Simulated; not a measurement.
# Ta3Ru: other elements on the same sites, part 2 of 4

What happens to the structure of Ta3Ru under Ta → V; Ru → Si? Each swap replaces an element on all its sites; cell and atoms are relaxed again.

DFT r2SCAN, scalar-relativistic, plane waves, PAW. The steps go on from the part before.

## Step 4: Coarse relaxation (V3Ru)

Contents of input.yaml:

```yaml
crystal:
  lattice:
    - [0.0, 3.0398360482, 3.0398360482]
    - [3.0398360482, 0.0, 3.0398360482]
    - [3.0398360482, 3.0398360482, 0.0]
  atoms:
    - { symbol: V, position: [0.25, 0.25, 0.25] }
    - { symbol: V, position: [0.75, 0.75, 0.75] }
    - { symbol: V, position: [0.5, 0.5, 0.5] }
    - { symbol: Ru, position: [0.0, 0.0, 0.0] }
basis:
  ecutwfc: 500
kpoints:
  mp_grid: { grid: [6, 6, 6] }
hamiltonian:
  xc: r2scan
scf:
  occupations: { method: gaussian, width: 0.1 }
output:
  forces: true
  stress: true
  eigenvalues: true
relax:
  adjacent_minimum: "off"
  f_tol: 0.05
  max_steps: 60
  cell: { stress_tol: 0.5 }
```

Launch:

```
$ dft run input.yaml --threads 1 --pin off --max-ram 2560MiB --backend cpu --events-out ev --progress --plain --runs-dir out
```

Log:

```text
Warning: RAYON_NUM_THREADS=1 ignored (pool sized by the plan → 1); use --threads N
Engine: dft, x86_64-unknown-linux-gnu
Pseudopotentials: kind: paw
Pseudopotential: V, paw, valence charge 13, recommended cutoff 500 eV (meta_gga), V.paw
Pseudopotential: Ru, paw, valence charge 16, recommended cutoff 500 eV (meta_gga), Ru.paw
Functional definition: r2SCAN
  parameter k0 = 0.174
  parameter k1 = 0.065
  parameter a1 = 4.9479
  exchange = r2scan_x(k0 = k0, k1 = k1, a1 = a1)
  correlation = r2scan_c
Crystal: 4 atoms, lattice volume = 56.180 Å³
Basis set: ecut = 500 eV, 1411 PW (Γ), exchange–correlation on 128×128×128 points (64 copies of the dense FFT grid, shifted against one another)
Bands: 33, of which v1, the nominal top of the filled ones, is band 28 counted from 1 (27 counted from 0)
Symmetry: 48 space group operations
Space group: Fm-3m (ITA 225), of the structure as read, at distance tolerance 3.8e-5 Å
k-points: 16 of 216
Non-local potential: V, projectors of the file, l = 0: 3, l = 1: 2, l = 2: 3, l = 3: 1
Non-local potential: Ru, projectors of the file, l = 0: 3, l = 1: 2, l = 2: 2, l = 3: 1
PAW form: soft (Blöchl's): semilocal exchange-correlation on the pseudo side does not see the compensation charge
PAW frozen core: V, regenerated for the run's functional (the file was generated under x = pbe(κ = 0.804, μ = 0.2195149727645171), c = pbe(β = 0.06672455060314922))
PAW frozen core: Ru, regenerated for the run's functional (the file was generated under x = pbe(κ = 0.804, μ = 0.2195149727645171), c = pbe(β = 0.06672455060314922))
PAW one-centre angular grid: V, 590 points (default); XC on 160 Gauss nodes
PAW one-centre angular grid: Ru, 590 points (default); XC on 160 Gauss nodes
Initial density: superposition of atomic densities (neutral atoms: chi_scale 0, normalization atom), corrected by the library's trained network
Initial wavefunctions: pseudopotential atomic-orbital guess
Functional: x = r2scan, c = r2scan; τ floored in thin density (d = 2e-4 eV/Å³)
SCF iter   1: F=—  HF=-14642.958221 eV  |F-HF|=—  |Δ(HF+E_count)|=         —  Δρ=2.19e-2  dr2=2.79e-1  dr2_τ=6.22e-2  ethr=1.77e-3  ⟨swp⟩=4.1  Hψ=1664  notcnv=0
preconditioner: auto → Kerker (q_TF=auto, 2.719 Å⁻¹)  [metal: Δε(μ)=0.107 eV  Ē_g=3.773 eV  σ=0.100 eV  W_gap=0.44  n_scr=14 (ndim 8)  ℏωp=23.8 eV  f_vac=0.000  D(μ)=3.11/eV (n_scr^D=26)]
SCF iter   2: F=—  HF=-14643.044481 eV  |F-HF|=—  |Δ(HF+E_count)|=   8.63e-2  Δρ=2.89e-2  dr2=6.26e-1  dr2_τ=3.11e-2  ethr=5.08e-4  ⟨swp⟩=2.1  Hψ=1017  notcnv=0  defer=15
SCF iter   3: F=—  HF=-14643.011123 eV  |F-HF|=—  |Δ(HF+E_count)|=   3.34e-2  Δρ=7.66e-3  dr2=3.34e-2  dr2_τ=1.68e-3  ethr=5.08e-4  ⟨swp⟩=2.1  Hψ=716  notcnv=0  defer=15
SCF iter   4: F=—  HF=-14643.009753 eV  |F-HF|=—  |Δ(HF+E_count)|=   1.37e-3  Δρ=3.03e-3  dr2=2.97e-3  dr2_τ=4.70e-4  ethr=6.07e-5  ⟨swp⟩=2.0  Hψ=600  notcnv=0  defer=14
SCF iter   5: F=—  HF=-14643.010403 eV  |F-HF|=—  |Δ(HF+E_count)|=   6.50e-4  Δρ=1.69e-3  dr2=5.75e-4  dr2_τ=1.46e-4  ethr=5.40e-6  ⟨swp⟩=2.0  Hψ=662  notcnv=0  defer=14
SCF iter   6: F=—  HF=-14643.010976 eV  |F-HF|=—  |Δ(HF+E_count)|=   5.73e-4  Δρ=3.62e-4  dr2=4.88e-5  dr2_τ=3.93e-6  ethr=1.05e-6  ⟨swp⟩=2.4  Hψ=953  notcnv=0  defer=14
SCF iter   7: F=—  HF=-14643.011023 eV  |F-HF|=—  |Δ(HF+E_count)|=   4.79e-5  Δρ=6.39e-5  dr2=1.74e-6  dr2_τ=1.17e-7  ethr=8.87e-8  ⟨swp⟩=2.2  Hψ=770  notcnv=0  defer=14
SCF iter   8: F=—  HF=-14643.011024 eV  |F-HF|=—  |Δ(HF+E_count)|=   9.18e-7  Δρ=3.90e-5  dr2=1.43e-6  dr2_τ=5.83e-8  ethr=3.16e-9  ⟨swp⟩=2.6  Hψ=828  notcnv=0  defer=14
SCF iter   9: F=-14643.011024 eV  HF=-14643.011024 eV  |F-HF|=1.92e-8  |Δ(HF+E_count)|=   4.99e-8  Δρ=6.38e-6  dr2=2.88e-8  dr2_τ=9.34e-10  ethr=1.82e-10  ⟨swp⟩=6.9  Hψ=2252  notcnv=0
SCF 1 converged in 9 iterations: F = -14643.011024 eV  dr2 = 2.88e-8
relax step   1: F+E_penalty+E_count = -14643.01102426 eV  Δ(F+E_penalty+E_count) = +0.000e0 eV  max|allowed force component| = 1.388e-17 eV/Å  Δτ_max = 0.0000 Å  P = -14.117 GPa  Ω = 56.180 Å³  (9 SCF iters, dr2 threshold 1.00e-7 eV, accepted)
Crystal: 4 atoms, lattice volume = 50.448 Å³
Basis set: ecut = 500 eV, 1243 PW (Γ), exchange–correlation on 128×128×128 points (64 copies of the dense FFT grid, shifted against one another)
Initial density: handed on by an earlier stage of this run
Initial wavefunctions: those handed on with the density
iter 1 solved again at ethr=1.97e-3 eV; its pass at ethr=3.10e-3 eV (dr2=1.08e0 eV) is discarded
SCF iter   1: F=—  HF=-14642.421628 eV  |F-HF|=—  |Δ(HF+E_count)|=         —  Δρ=3.29e-2  dr2=1.09e0  dr2_τ=6.69e-1  ethr=1.97e-3  ⟨swp⟩=1.0  Hψ=2749  notcnv=0
preconditioner: auto → Kerker (q_TF=auto, 2.768 Å⁻¹)  [metal: Δε(μ)=0.028 eV  Ē_g=4.129 eV  σ=0.100 eV  W_gap=0.16  n_scr=14 (ndim 8)  ℏωp=25.1 eV  f_vac=0.000  D(μ)=3.98/eV (n_scr^D=58)]
SCF iter   2: F=—  HF=-14643.141661 eV  |F-HF|=—  |Δ(HF+E_count)|=   7.20e-1  Δρ=2.12e-2  dr2=2.91e-1  dr2_τ=8.24e-2  ethr=1.97e-3  ⟨swp⟩=2.6  Hψ=821  notcnv=0
SCF iter   3: F=—  HF=-14643.120621 eV  |F-HF|=—  |Δ(HF+E_count)|=   2.10e-2  Δρ=4.70e-3  dr2=9.19e-3  dr2_τ=8.15e-4  ethr=5.28e-4  ⟨swp⟩=2.1  Hψ=779  notcnv=0  defer=15
SCF iter   4: F=—  HF=-14643.122946 eV  |F-HF|=—  |Δ(HF+E_count)|=   2.33e-3  Δρ=5.32e-3  dr2=1.63e-2  dr2_τ=7.97e-4  ethr=1.67e-5  ⟨swp⟩=2.0  Hψ=685  notcnv=0  defer=15
SCF iter   5: F=—  HF=-14643.122635 eV  |F-HF|=—  |Δ(HF+E_count)|=   3.11e-4  Δρ=1.28e-3  dr2=1.14e-3  dr2_τ=8.81e-5  ethr=1.67e-5  ⟨swp⟩=2.0  Hψ=630  notcnv=0  defer=15
SCF iter   6: F=—  HF=-14643.122618 eV  |F-HF|=—  |Δ(HF+E_count)|=   1.71e-5  Δρ=2.46e-4  dr2=3.45e-5  dr2_τ=4.23e-6  ethr=2.08e-6  ⟨swp⟩=2.2  Hψ=684  notcnv=0  defer=15
SCF iter   7: F=—  HF=-14643.122643 eV  |F-HF|=—  |Δ(HF+E_count)|=   2.42e-5  Δρ=1.12e-4  dr2=1.13e-5  dr2_τ=3.83e-7  ethr=6.28e-8  ⟨swp⟩=2.0  Hψ=892  notcnv=0  defer=15
SCF iter   8: F=—  HF=-14643.122642 eV  |F-HF|=—  |Δ(HF+E_count)|=   3.01e-7  Δρ=3.33e-5  dr2=6.34e-7  dr2_τ=3.49e-8  ethr=2.05e-8  ⟨swp⟩=2.0  Hψ=654  notcnv=0  defer=15
SCF iter   9: F=-14643.122642 eV  HF=-14643.122642 eV  |F-HF|=5.47e-8  |Δ(HF+E_count)|=   1.10e-9  Δρ=1.04e-5  dr2=6.71e-8  dr2_τ=2.69e-9  ethr=7.27e-10  ⟨swp⟩=8.6  Hψ=1884  notcnv=0
SCF 2 converged in 9 iterations: F = -14643.122642 eV  dr2 = 6.71e-8
relax step   2: F+E_penalty+E_count = -14643.12264218 eV  Δ(F+E_penalty+E_count) = -1.116e-1 eV  max|allowed force component| = 2.313e-16 eV/Å  Δτ_max = 0.0000 Å  P = +10.290 GPa  Ω = 50.448 Å³  energy of the carried Pulay correction = +2.569e-3 eV  (9 SCF iters, dr2 threshold 4.00e-7 eV, accepted)
Crystal: 4 atoms, lattice volume = 52.715 Å³
Basis set: ecut = 500 eV, 1363 PW (Γ), exchange–correlation on 128×128×128 points (64 copies of the dense FFT grid, shifted against one another)
iter 1 solved again at ethr=4.02e-4 eV; its pass at ethr=3.10e-3 eV (dr2=2.21e-1 eV) is discarded
SCF iter   1: F=—  HF=-14643.046319 eV  |F-HF|=—  |Δ(HF+E_count)|=         —  Δρ=1.45e-2  dr2=2.22e-1  dr2_τ=1.21e-1  ethr=4.02e-4  ⟨swp⟩=1.0  Hψ=2563  notcnv=0
preconditioner: auto → Kerker (q_TF=auto, 2.748 Å⁻¹)  [metal: Δε(μ)=0.039 eV  Ē_g=3.933 eV  σ=0.100 eV  W_gap=0.21  n_scr=14 (ndim 8)  ℏωp=24.5 eV  f_vac=0.000  D(μ)=3.22/eV (n_scr^D=26)]
SCF iter   2: F=—  HF=-14643.188755 eV  |F-HF|=—  |Δ(HF+E_count)|=   1.42e-1  Δρ=1.04e-2  dr2=7.83e-2  dr2_τ=1.87e-2  ethr=4.02e-4  ⟨swp⟩=2.1  Hψ=802  notcnv=0
SCF iter   3: F=—  HF=-14643.183948 eV  |F-HF|=—  |Δ(HF+E_count)|=   4.81e-3  Δρ=2.54e-3  dr2=3.91e-3  dr2_τ=2.36e-4  ethr=1.42e-4  ⟨swp⟩=2.1  Hψ=754  notcnv=0  defer=4
SCF iter   4: F=—  HF=-14643.184179 eV  |F-HF|=—  |Δ(HF+E_count)|=   2.31e-4  Δρ=2.37e-3  dr2=3.05e-3  dr2_τ=1.86e-4  ethr=7.12e-6  ⟨swp⟩=1.9  Hψ=875  notcnv=0  defer=4
SCF iter   5: F=—  HF=-14643.184218 eV  |F-HF|=—  |Δ(HF+E_count)|=   3.84e-5  Δρ=6.63e-4  dr2=1.91e-4  dr2_τ=3.08e-5  ethr=5.54e-6  ⟨swp⟩=2.0  Hψ=588  notcnv=0  defer=4
SCF iter   6: F=—  HF=-14643.184228 eV  |F-HF|=—  |Δ(HF+E_count)|=   1.06e-5  Δρ=2.12e-4  dr2=2.88e-5  dr2_τ=1.51e-6  ethr=3.47e-7  ⟨swp⟩=2.2  Hψ=820  notcnv=0  defer=4
SCF iter   7: F=—  HF=-14643.184232 eV  |F-HF|=—  |Δ(HF+E_count)|=   3.65e-6  Δρ=8.86e-5  dr2=5.16e-6  dr2_τ=2.33e-7  ethr=5.23e-8  ⟨swp⟩=2.4  Hψ=808  notcnv=0  defer=4
SCF iter   8: F=-14643.184232 eV  HF=-14643.184232 eV  |F-HF|=1.61e-7  |Δ(HF+E_count)|=   1.59e-7  Δρ=1.61e-5  dr2=2.05e-7  dr2_τ=5.58e-9  ethr=7.27e-10  ⟨swp⟩=5.9  Hψ=2227  notcnv=0
SCF 3 converged in 8 iterations: F = -14643.184232 eV  dr2 = 2.05e-7
relax step   3: F+E_penalty+E_count = -14643.18423154 eV  Δ(F+E_penalty+E_count) = -6.159e-2 eV  max|allowed force component| = 1.827e-16 eV/Å  Δτ_max = 0.0000 Å  P = -1.021 GPa  Ω = 52.715 Å³  energy of the carried Pulay correction = +1.520e-3 eV  (8 SCF iters, dr2 threshold 4.00e-7 eV, accepted)
Crystal: 4 atoms, lattice volume = 52.502 Å³
iter 1 solved again at ethr=3.41e-6 eV; its pass at ethr=3.10e-3 eV (dr2=1.88e-3 eV) is discarded
SCF iter   1: F=—  HF=-14643.183875 eV  |F-HF|=—  |Δ(HF+E_count)|=         —  Δρ=1.30e-3  dr2=1.79e-3  dr2_τ=9.92e-4  ethr=3.41e-6  ⟨swp⟩=2.0  Hψ=2049  notcnv=0
preconditioner: auto → Kerker (q_TF=auto, 2.750 Å⁻¹)  [metal: Δε(μ)=0.032 eV  Ē_g=3.961 eV  σ=0.100 eV  W_gap=0.18  n_scr=14 (ndim 8)  ℏωp=24.6 eV  f_vac=0.000  D(μ)=3.47/eV (n_scr^D=26)]
SCF iter   2: F=—  HF=-14643.185084 eV  |F-HF|=—  |Δ(HF+E_count)|=   1.21e-3  Δρ=9.12e-4  dr2=5.97e-4  dr2_τ=1.48e-4  ethr=3.25e-6  ⟨swp⟩=2.1  Hψ=756  notcnv=0
SCF iter   3: F=—  HF=-14643.185045 eV  |F-HF|=—  |Δ(HF+E_count)|=   3.95e-5  Δρ=1.93e-4  dr2=1.93e-5  dr2_τ=1.45e-6  ethr=1.09e-6  ⟨swp⟩=2.1  Hψ=654  notcnv=0
SCF iter   4: F=—  HF=-14643.185051 eV  |F-HF|=—  |Δ(HF+E_count)|=   6.73e-6  Δρ=2.36e-4  dr2=3.36e-5  dr2_τ=1.71e-6  ethr=3.50e-8  ⟨swp⟩=2.0  Hψ=687  notcnv=0
SCF iter   5: F=—  HF=-14643.185051 eV  |F-HF|=—  |Δ(HF+E_count)|=   5.81e-7  Δρ=6.28e-5  dr2=2.42e-6  dr2_τ=1.91e-7  ethr=3.50e-8  ⟨swp⟩=2.0  Hψ=639  notcnv=0
SCF iter   6: F=-14643.185051 eV  HF=-14643.185051 eV  |F-HF|=3.11e-8  |Δ(HF+E_count)|=  9.88e-10  Δρ=1.38e-5  dr2=1.36e-7  dr2_τ=9.10e-9  ethr=7.27e-10  ⟨swp⟩=3.1  Hψ=1998  notcnv=0
SCF 4 converged in 6 iterations: F = -14643.185051 eV  dr2 = 1.36e-7
relax step   4: F+E_penalty+E_count = -14643.18505073 eV  Δ(F+E_penalty+E_count) = -8.192e-4 eV  max|allowed force component| = 2.116e-16 eV/Å  Δτ_max = 0.0000 Å  P = -0.062 GPa  Ω = 52.502 Å³  energy of the carried Pulay correction = +1.617e-3 eV  (6 SCF iters, dr2 threshold 4.00e-7 eV, accepted)
Initial wavefunctions: pseudopotential atomic-orbital guess (no wavefunctions were taken with the density)
iter 1 solved again at ethr=1.03e-7 eV; its pass at ethr=3.10e-3 eV (dr2=5.67e-5 eV) is discarded
SCF iter   1: F=—  HF=-14643.183706 eV  |F-HF|=—  |Δ(HF+E_count)|=         —  Δρ=1.52e-4  dr2=1.51e-6  dr2_τ=1.43e-5  ethr=1.03e-7  ⟨swp⟩=3.1  Hψ=3030  notcnv=0
preconditioner: auto → Kerker (q_TF=auto, 2.750 Å⁻¹)  [metal: Δε(μ)=0.033 eV  Ē_g=3.961 eV  σ=0.100 eV  W_gap=0.18  n_scr=14 (ndim 8)  ℏωp=24.6 eV  f_vac=0.000  D(μ)=3.45/eV (n_scr^D=26)]
SCF iter   2: F=—  HF=-14643.183708 eV  |F-HF|=—  |Δ(HF+E_count)|=   2.11e-6  Δρ=8.75e-5  dr2=9.38e-7  dr2_τ=4.28e-7  ethr=2.74e-9  ⟨swp⟩=2.0  Hψ=968  notcnv=0
SCF iter   3: F=—  HF=-14643.183709 eV  |F-HF|=—  |Δ(HF+E_count)|=   6.70e-7  Δρ=3.11e-5  dr2=6.24e-7  dr2_τ=6.61e-8  ethr=1.71e-9  ⟨swp⟩=2.0  Hψ=712  notcnv=0
SCF iter   4: F=—  HF=-14643.183709 eV  |F-HF|=—  |Δ(HF+E_count)|=   4.03e-8  Δρ=1.35e-5  dr2=1.19e-7  dr2_τ=2.22e-8  ethr=1.14e-9  ⟨swp⟩=2.0  Hψ=677  notcnv=0
SCF iter   5: F=—  HF=-14643.183709 eV  |F-HF|=—  |Δ(HF+E_count)|=   2.07e-9  Δρ=1.13e-5  dr2=8.40e-8  dr2_τ=3.39e-9  ethr=2.16e-10  ⟨swp⟩=2.0  Hψ=659  notcnv=0
SCF iter   6: F=—  HF=-14643.183709 eV  |F-HF|=—  |Δ(HF+E_count)|=   3.41e-9  Δρ=3.72e-6  dr2=7.13e-9  dr2_τ=3.11e-10  ethr=1.53e-10  ⟨swp⟩=1.9  Hψ=576  notcnv=0
SCF iter   7: F=-14643.183709 eV  HF=-14643.183709 eV  |F-HF|=7.53e-10  |Δ(HF+E_count)|=   1.76e-9  Δρ=1.21e-6  dr2=1.11e-9  dr2_τ=5.31e-11  ethr=7.27e-12  ⟨swp⟩=3.1  Hψ=1475  notcnv=0
SCF 5 converged in 7 iterations: F = -14643.183709 eV  dr2 = 1.11e-9
relax step   5: F+E_penalty+E_count = -14643.18370906 eV  Δ(F+E_penalty+E_count) = +1.342e-3 eV  max|allowed force component| = 2.220e-16 eV/Å  Δτ_max = 0.0000 Å  P = -0.083 GPa  Ω = 52.502 Å³  stress off target by 8.30e-2 GPa  SCF on the basis re-selected at this cell (its energy is not comparable with the rows above)  (7 SCF iters)
basis re-selected at this cell: Δ(F+E_penalty+E_count) = +1.342e-3 eV, ΔP = -0.021 GPa vs the last step (what re-selecting the basis moved, of the pressure what is left beyond the Pulay correction that the steps carried, after the strain that the cell walked since its last selection, with what the two solves' SCF thresholds leave and, on support functions, any second-order correction that the steps lacked; it is no measure of the basis error at this ecutwfc). This SCF's stress stands 8.30e-2 GPa from its target on what of the cell is left free (relax.cell.stress_tol is 5.00e-1 GPa) and its largest allowed force component is 2.22e-16 eV/Å (relax.f_tol is 5.00e-2 eV/Å): within both
SCF converged after 7 iterations
Free energy (F): -14643.183709 eV
Harris-Foulkes:  -14643.183709 eV  (|F-HF|=7.53e-10)
Internal energy: -14643.166473 eV  (E = F + TS)
E sigma→0 (E₀):  -14643.175091 eV
Entropy (-TS):   -0.017236 eV (-4.309 meV/atom)
Fermi energy:    18.991594 eV
--- Per-component energies (eV) ---
  E_band       = -533.735003
  E_kinetic    = 1525.199751
  E_local      = -3876.422261  (includes V_loc(G=0)·N_el)
  E_nonlocal   = 203.619106
  E_hartree    = 1610.860257
  E_xc         = -565.866800
  E_vxc        = -822.671079  (∫ρ·V_xc dr)
  E_paw        = -6842.031140  (= ΣΔE_a)
  E_vpaw       = -841.236920  (= ΣTr[D̂ρ^β])
  E_aug_tail   = 0.000646  (compensation charges beyond the density's cutoff)
  E_vtau       = 56.055660  (kinetic-family band-sum trace: ∫τ·v_τ [+ j·A + Jᵃ·Aᵃ] dr)
  E_ewald      = -6697.417734
  E_core_change = -1.108298  (= ΣΔE_core)
  E_smearing   = -0.017236  (= −TS)
  E_closure    = 0.000000  (closes the sum)
  Σ components = -14643.183709   (vs F -14643.183709, Δ=0.00e0)
--- Forces (eV/Å), atoms counted from 1 ---
  atom   1  V     -0.00000000     0.00000000     0.00000000
  atom   2  V      0.00000000    -0.00000000    -0.00000000
  atom   3  V      0.00000000    -0.00000000    -0.00000000
  atom   4  Ru    -0.00000000     0.00000000     0.00000000
  max |Σ_I F_I| component: 3.70e-17 eV/Å
--- Stress (GPa, compression-positive) ---
       -0.082989      -0.000000       0.000000
       -0.000000      -0.082989       0.000000
        0.000000      -0.000000      -0.082989
  P = ⅓ Tr σ = -0.0830 GPa (-0.830 kbar)
--- Band table (eV; the first three rows and the last of 16) ---
  k-point 0: bands = ["-56.0336", "-47.6766", "-47.5917", "-47.1089", "-25.2594", "-25.2594", "-25.2594", "-20.4167", "-20.4167", "-20.4167", "-20.3678", "-20.3678", "-20.3678", "-19.7607", "-19.7607", "-19.7607", "11.3285", "14.3712", "14.3712", "15.7045", "15.7045", "15.7045", "17.3794", "17.3794", "17.3794", "18.7549", "18.7549", "18.7549", "20.3929", "20.3929", "21.7153", "21.7153", "21.8003"]
  k-point 1: bands = ["-56.0333", "-47.6680", "-47.5953", "-47.1148", "-25.2610", "-25.2610", "-25.2595", "-20.4661", "-20.4431", "-20.4431", "-20.3449", "-20.3449", "-20.2984", "-19.7826", "-19.7552", "-19.7552", "11.7851", "14.6123", "14.6123", "15.5125", "15.7227", "15.7227", "17.2621", "17.4026", "17.4026", "18.5956", "18.5956", "19.0578", "20.3581", "20.3581", "21.2688", "21.6064", "21.6064"]
  k-point 2: bands = ["-56.0327", "-47.6472", "-47.6058", "-47.1272", "-25.2644", "-25.2644", "-25.2591", "-20.4752", "-20.4752", "-20.4562", "-20.3197", "-20.3197", "-20.3021", "-19.7930", "-19.7442", "-19.7442", "13.0009", "15.1902", "15.1902", "15.4172", "15.8335", "15.8335", "16.5337", "17.3696", "17.3696", "18.1191", "18.1191", "19.0159", "20.2076", "20.4258", "20.4258", "21.2623", "21.2623"]
  k-point 15: bands = ["-56.0319", "-47.6246", "-47.6148", "-47.1433", "-25.2756", "-25.2699", "-25.2553", "-20.6042", "-20.4999", "-20.4125", "-20.3477", "-20.2410", "-20.2308", "-19.8234", "-19.7397", "-19.7118", "14.3937", "14.4082", "15.0768", "15.2224", "16.1214", "16.3578", "16.7419", "17.8613", "18.0970", "18.3340", "18.8389", "18.9425", "19.6919", "19.7027", "20.4864", "20.5194", "21.3547"]
--- Relaxed structure (4 steps of the walk, 4 accepted, 1 SCFs on fresh bases) ---
  F+E_penalty+E_count = -14643.18370906 eV   max|allowed force component| = 2.220e-16 eV/Å   (the final SCF, on the basis selected at the relaxed cell)
  cell:  # Å, volume = 52.5021 Å³
    - [9.442361298459639e-34, 2.972000674726277, 2.972000674726277]
    - [2.972000674726277, 9.506053448870834e-34, 2.972000674726277]
    - [2.972000674726277, 2.972000674726277, -9.55382256167923e-35]
  atoms:
    - { symbol: V, position: [0.24999999999999997, 0.24999999999999997, 0.24999999999999997] }
    - { symbol: V, position: [0.75, 0.75, 0.75] }
    - { symbol: V, position: [0.49999999999999994, 0.49999999999999994, 0.49999999999999994] }
    - { symbol: Ru, position: [2.682179374348632e-34, -4.5687433255878715e-34, -1.855989137817953e-34] }
```

Wall time 13 s (1 thread of Intel Xeon 6975P-C (Granite Rapids), shared host); peak memory 0.56 GiB.

Relaxation path:

```
step  E - E(step 1) (eV/cell)  largest force component (eV/Å)  pressure (GPa)  volume (Å³)
   1                   0.0000                          0.0000          -14.12        56.18
   2                  -0.1116                          0.0000           10.29        50.45
   3                  -0.1732                          0.0000           -1.02        52.72
   4                  -0.1740                          0.0000           -0.06        52.50
   5                  -0.1727                          0.0000           -0.08        52.50
```

Step 1 is the start. Step 5 repeats the geometry before it on a plane-wave basis chosen anew for that cell, so its energy need not be comparable with the rows above.

Lengths and angles in the start's conventional setting:

|  | before | after | change |
| --- | --- | --- | --- |
| a (Å) | 6.080 | 5.944 | -2.2 % |
| b (Å) | 6.080 | 5.944 | -2.2 % |
| c (Å) | 6.080 | 5.944 | -2.2 % |
| volume (Å³/atom) | 14.04 | 13.13 | -6.5 % |
| shortest distance (Å) | 2.633 | 2.574 | -2.2 % |
| space group (0.01 Å) | Fm-3m | Fm-3m | same |

Forces and stress were held to the start's 48 operations: a distortion of lower symmetry was not tested.

## Step 5: The relaxation (V3Ru)

Contents of input.yaml:

```yaml
crystal:
  lattice:
    - [0.0, 2.9720006747, 2.9720006747]
    - [2.9720006747, 0.0, 2.9720006747]
    - [2.9720006747, 2.9720006747, 0.0]
  atoms:
    - { symbol: V, position: [0.25, 0.25, 0.25] }
    - { symbol: V, position: [0.75, 0.75, 0.75] }
    - { symbol: V, position: [0.5, 0.5, 0.5] }
    - { symbol: Ru, position: [0.0, 0.0, 0.0] }
basis:
  ecutwfc: 500
kpoints:
  mp_grid: { grid: [12, 12, 12] }
hamiltonian:
  xc: r2scan
scf:
  occupations: { method: gaussian, width: 0.1 }
output:
  forces: true
  stress: true
  eigenvalues: true
relax:
  adjacent_minimum: "off"
  f_tol: 0.01
  max_steps: 60
  cell: { stress_tol: 0.1 }
```

Launch:

```
$ dft run input.yaml --threads 1 --pin off --max-ram 2560MiB --backend cpu --events-out ev --progress --plain --runs-dir out
```

Log, shortened:

```text
Warning: RAYON_NUM_THREADS=1 ignored (pool sized by the plan → 1); use --threads N
[...]
[... 4 set-up lines as earlier in the session ...]
[...]
Crystal: 4 atoms, lattice volume = 52.502 Å³
[...]
  cell:  # Å, volume = 52.5492 Å³
    - [0.0, 2.972889989081717, 2.972889989081717]
    - [2.972889989081717, -2.0699948883638334e-35, 2.972889989081717]
    - [2.972889989081717, 2.972889989081717, -2.3884556404198075e-35]
  atoms:
    - { symbol: V, position: [0.25, 0.25, 0.25] }
    - { symbol: V, position: [0.7499999999999999, 0.7499999999999999, 0.7499999999999999] }
    - { symbol: V, position: [0.5, 0.5, 0.5] }
    - { symbol: Ru, position: [-7.066675964604732e-36, 7.488567066969194e-36, 8.205781940988778e-36] }
```

Wall time 25 s (1 thread of Intel Xeon 6975P-C (Granite Rapids), shared host); peak memory 0.64 GiB.

Step by step:

```csv
step,energy from step 1 (eV/cell),largest force component (eV/Å),pressure (GPa),volume (Å³)
1,0.0000,0.0000,0.16,52.50
2,0.0000,0.0000,-0.05,52.55
3,0.0000,0.0000,-0.05,52.55
```

Step 1 is the start. Step 3 repeats the geometry before it on a plane-wave basis chosen anew for that cell, so its energy need not be comparable with the rows above.

Lengths and angles in the start's conventional setting:

|  | before | after | change |
| --- | --- | --- | --- |
| a (Å) | 5.944 | 5.946 | 0.0 % |
| b (Å) | 5.944 | 5.946 | 0.0 % |
| c (Å) | 5.944 | 5.946 | 0.0 % |
| volume (Å³/atom) | 13.13 | 13.14 | +0.1 % |
| shortest distance (Å) | 2.574 | 2.575 | 0.0 % |
| space group (0.01 Å) | Fm-3m | Fm-3m | same |

The run keeps the 48 symmetry operations of the start, so it could not have lowered the symmetry.

## Step 6: Swap Ru → Si

Ta3Si starts from the relaxed positions of Ta3Ru, with all lengths scaled by 0.963, a guess from tabulated radii.

(Part 2 of 4 ends here.)
